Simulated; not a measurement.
# Molecular dynamics of Li3P4N8, charge -1

The input (input.yaml):

```yaml
accuracy: low
crystal:
  lattice:
    - [4.62075, 0.0, 0.0]
    - [0.0, 4.62075, 0.0]
    - [0.0, 0.0, 7.18918]
  atoms:
    - { symbol: Li, position: [0.0, 0.0, 0.5] }
    - { symbol: Li, position: [0.5, 0.0, 0.25] }
    - { symbol: P, position: [0.0, 0.0, 0.0] }
    - { symbol: P, position: [0.0, 0.5, 0.25] }
    - { symbol: "N", position: [0.1699, 0.25, 0.125] }
    - { symbol: "N", position: [0.75, 0.3301, 0.375] }
    - { symbol: "N", position: [0.3301, 0.25, 0.625] }
    - { symbol: "N", position: [0.75, 0.1699, 0.875] }
    - { symbol: Li, position: [0.0, 0.5, 0.75] }
    - { symbol: P, position: [0.5, 0.5, 0.5] }
    - { symbol: P, position: [0.5, 0.0, 0.75] }
    - { symbol: "N", position: [0.6699, 0.75, 0.625] }
    - { symbol: "N", position: [0.25, 0.8301, 0.875] }
    - { symbol: "N", position: [0.8301, 0.75, 0.125] }
    - { symbol: "N", position: [0.25, 0.6699, 0.375] }
total_charge: -1
basis:
  ecutwfc: 420.0
kpoints:
  mp_grid: { grid: [2, 2, 1] }
hamiltonian:
  xc: pbe
scf:
  occupations: { method: fermi_dirac, width: 0.05 }
  lower_state_search: "off"
md:
  timestep: 1.5
  n_steps: 400
  ensemble: nvt_langevin
  temperature: 900.0
  initial_velocities: maxwell_boltzmann
  seed: 882640
  friction: 0.01
```

Run as:

```bash
$ dft run input.yaml --threads 1 --pin off --max-ram 3072MiB --backend cpu --events-out ev --progress --plain --runs-dir out
```

It starts from an unrelaxed structure (largest force component 1.98 eV/Å).

Output, in part (step lines):

```
md step     0: t =     0.00 fs  T =   840.0 K  F+E_penalty+E_count = -6710.92097428 eV  E_kin = 1.628676 eV  (10 SCF iters)
md step     1: t =     1.50 fs  T =   823.4 K  F+E_penalty+E_count = -6710.86803541 eV  E_kin = 1.596471 eV  (8 SCF iters)
md step     2: t =     3.00 fs  T =   824.9 K  F+E_penalty+E_count = -6710.73949813 eV  E_kin = 1.599442 eV  (8 SCF iters)
md step     3: t =     4.50 fs  T =   695.4 K  F+E_penalty+E_count = -6710.55505140 eV  E_kin = 1.348408 eV  (8 SCF iters)
md step     4: t =     6.00 fs  T =   646.5 K  F+E_penalty+E_count = -6710.33651080 eV  E_kin = 1.253575 eV  (8 SCF iters)
md step     5: t =     7.50 fs  T =   551.5 K  F+E_penalty+E_count = -6710.09213342 eV  E_kin = 1.069356 eV  (7 SCF iters)
md step     6: t =     9.00 fs  T =   469.4 K  F+E_penalty+E_count = -6709.85311171 eV  E_kin = 0.910166 eV  (7 SCF iters)
md step     7: t =    10.50 fs  T =   428.0 K  F+E_penalty+E_count = -6709.65032741 eV  E_kin = 0.829901 eV  (7 SCF iters)
[... lines left out ...]
md step   399: t =   598.50 fs  T =   863.4 K  F+E_penalty+E_count = -6708.56083493 eV  E_kin = 1.673972 eV  (7 SCF iters)
md step   400: t =   600.00 fs  T =   836.6 K  F+E_penalty+E_count = -6708.54805371 eV  E_kin = 1.622156 eV  (8 SCF iters)
```

The steps, from the saved trajectory:

```json
{"time (fs)": "0.0", "T (K)": "840", "potential energy less start (eV)": "0.000"}
{"time (fs)": "19.5", "T (K)": "556", "potential energy less start (eV)": "0.878"}
{"time (fs)": "39.0", "T (K)": "652", "potential energy less start (eV)": "1.144"}
{"time (fs)": "58.5", "T (K)": "744", "potential energy less start (eV)": "1.456"}
{"time (fs)": "78.0", "T (K)": "797", "potential energy less start (eV)": "1.828"}
{"time (fs)": "97.5", "T (K)": "956", "potential energy less start (eV)": "1.476"}
{"time (fs)": "117.0", "T (K)": "904", "potential energy less start (eV)": "1.392"}
{"time (fs)": "136.5", "T (K)": "790", "potential energy less start (eV)": "1.472"}
{"time (fs)": "156.0", "T (K)": "810", "potential energy less start (eV)": "1.348"}
{"time (fs)": "175.5", "T (K)": "1069", "potential energy less start (eV)": "0.813"}
{"time (fs)": "195.0", "T (K)": "750", "potential energy less start (eV)": "1.572"}
{"time (fs)": "214.5", "T (K)": "897", "potential energy less start (eV)": "1.228"}
{"time (fs)": "234.0", "T (K)": "673", "potential energy less start (eV)": "1.042"}
{"time (fs)": "253.5", "T (K)": "676", "potential energy less start (eV)": "1.007"}
{"time (fs)": "273.0", "T (K)": "818", "potential energy less start (eV)": "1.148"}
{"time (fs)": "292.5", "T (K)": "761", "potential energy less start (eV)": "1.288"}
{"time (fs)": "312.0", "T (K)": "809", "potential energy less start (eV)": "0.936"}
{"time (fs)": "331.5", "T (K)": "884", "potential energy less start (eV)": "0.975"}
{"time (fs)": "351.0", "T (K)": "593", "potential energy less start (eV)": "1.280"}
{"time (fs)": "370.5", "T (K)": "565", "potential energy less start (eV)": "1.197"}
{"time (fs)": "390.0", "T (K)": "861", "potential energy less start (eV)": "1.093"}
{"time (fs)": "409.5", "T (K)": "892", "potential energy less start (eV)": "1.394"}
{"time (fs)": "429.0", "T (K)": "998", "potential energy less start (eV)": "1.008"}
{"time (fs)": "448.5", "T (K)": "748", "potential energy less start (eV)": "1.533"}
{"time (fs)": "468.0", "T (K)": "921", "potential energy less start (eV)": "1.149"}
{"time (fs)": "487.5", "T (K)": "710", "potential energy less start (eV)": "1.310"}
{"time (fs)": "507.0", "T (K)": "746", "potential energy less start (eV)": "1.403"}
{"time (fs)": "526.5", "T (K)": "964", "potential energy less start (eV)": "1.091"}
{"time (fs)": "546.0", "T (K)": "1011", "potential energy less start (eV)": "1.286"}
{"time (fs)": "565.5", "T (K)": "897", "potential energy less start (eV)": "1.375"}
{"time (fs)": "585.0", "T (K)": "1162", "potential energy less start (eV)": "1.197"}
```

All steps were run. A run of 0.6 ps of so small a system gives no equilibrium averages. Limits of this set-up: coarse k mesh, low accuracy level, charged cell in a uniform background, uncorrected.

Mean squared displacements from the first frame to the last, about the centre of mass: Li 0.48 Å², P 0.02 Å², N 0.04 Å².

Last frame:

```xyz
15
Lattice="4.6208 0.0000 0.0000 0.0000 4.6208 0.0000 0.0000 0.0000 7.1892" Properties=species:S:1:pos:R:3
Li 0.396 0.739 2.695
Li 2.974 0.603 0.497
P 0.531 0.810 -0.481
P 0.608 3.002 1.494
N 1.365 1.827 0.603
N 3.878 2.279 2.255
N 2.153 1.846 4.145
N 3.971 1.526 5.943
Li 0.823 2.833 5.442
P 2.805 3.124 3.215
P 3.012 0.756 4.889
N 3.673 4.100 4.221
N 1.793 4.807 5.904
N 4.556 4.271 0.517
N 1.461 3.806 2.587
```

The run took 8.2 min on 1 thread of Intel(R) Xeon(R) CPU @ 2.80GHz (Skylake/Cascade Lake), with other jobs on the host, peak memory 0.49 GiB.
